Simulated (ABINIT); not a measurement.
A calculation with ABINIT 10.8.3 (patched build) of TlSbS2 (ASE script, structure typed inline):

run.py

```python
import json, os
import numpy as np
from ase.units import GPa
from ase.calculators.abinit import Abinit, AbinitProfile
from ase import Atoms

atoms = Atoms(['Tl', 'Sb', 'S', 'S'],
              cell=[[4.122701, 0.0, 0.0], [0.0, 4.122701, 0.0], [0.0, 0.0, 5.826779]],
              scaled_positions=[[0.0, 0.0, 0.0], [0.5, 0.5, 0.5], [0.5, 0.5, 0.0], [0.0, 0.0, 0.5]],
              pbc=True)

profile = AbinitProfile(command='abinit', pp_paths=[os.path.abspath('pseudos')])
params = dict(
    pps='pawxml', xc='PBE',
    ecut=598.6505,
    pawecutdg=1197.301,
    pawxcdev=0,
    kptopt=1,
    ngkpt=[7, 7, 5],
    nshiftk=1,
    shiftk=[0.0, 0.0, 0.0],
    ixc=11,
    nband=24,
    occopt=3,
    tsmear=0.05,
    nstep=100,
    tolvrs=1e-09,
    prtwf=0,
    prtden=0,
)

atoms.calc = Abinit(profile=profile, directory='run', **params)
energy = atoms.get_potential_energy()
forces = atoms.get_forces()
stress = atoms.get_stress()
print(f'energy {energy:.6f} eV')
print('forces (eV/A)')
print(np.round(forces, 5))
print('stress (GPa, Voigt, tension positive)', np.round(stress / GPa, 4))
json.dump(dict(energy=energy, forces=forces.tolist(), stress=stress.tolist(), cell=atoms.cell.tolist(), frac=atoms.get_scaled_positions(wrap=False).tolist()), open('results.json', 'w'))
```

Potentials or basis: JTH PAW PBE v2.0.

Launch:

```sh
$ python run.py
```

The cell comes from a database or a generator and needn't be the stable form of this composition.

Write the same calculation in another form: native input, structure typed inline.

As run:

File run.abi:

```
# Pseudopotentials
pp_dirpath "./"
pseudos "Tl.GGA_PBE-JTH.xml, Sb.GGA_PBE-JTH.xml, S.GGA_PBE-JTH.xml"

# Structure
acell 3*1.0
rprim
     7.7907757837     0.0000000000     0.0000000000
     0.0000000000     7.7907757837     0.0000000000
     0.0000000000     0.0000000000    11.0110164987
ntypat 3
znucl 81 51 16
natom 4
typat 1 2 3 3
xcart
     0.0000000000     0.0000000000     0.0000000000
     2.0613505000     2.0613505000     2.9133895000
     2.0613505000     2.0613505000     0.0000000000
     0.0000000000     0.0000000000     2.9133895000 Angstrom

# Plane-wave basis
ecut 598.650497 eV
pawecutdg 44.0
pawxcdev 0

# k points
kptopt 1
ngkpt 7 7 5
nshiftk 1
shiftk 0.0 0.0 0.0

# Exchange and correlation
ixc 11

# Bands and occupations
nband 24
occopt 3
tsmear 0.00183747

# SCF cycle
nstep 100
tolvrs 1.0e-9

# Output
iomode 3
prtwf 0
prtden 0
prteig 0
prtebands 0
```

Potentials or basis: JTH PAW PBE v2.0.

Launch:

```bash
$ abinit run.abi > log 2>&1
```

Both were run:

|  | ASE script, structure typed inline | native input, structure typed inline |
| --- | --- | --- |
| Pressure | 0.0 GPa | 0.0 GPa |
| Band gap on the k mesh | none (metal or under the smearing width) | none (metal or under the smearing width) |
| Valence electrons inside the program's atomic spheres | Tl 10.70; Sb 12.25; S 3.48 | Tl 10.70; Sb 12.25; S 3.48 |

Keys that steer only the numerical path or the files written may differ.

Time and hardware: two timed runs behind this (PBE single point; inputs of 4 atoms) needed 2 min of wall time each, on one thread of Arm Neoverse V1. The hosts were shared with other jobs, which can slow a run.
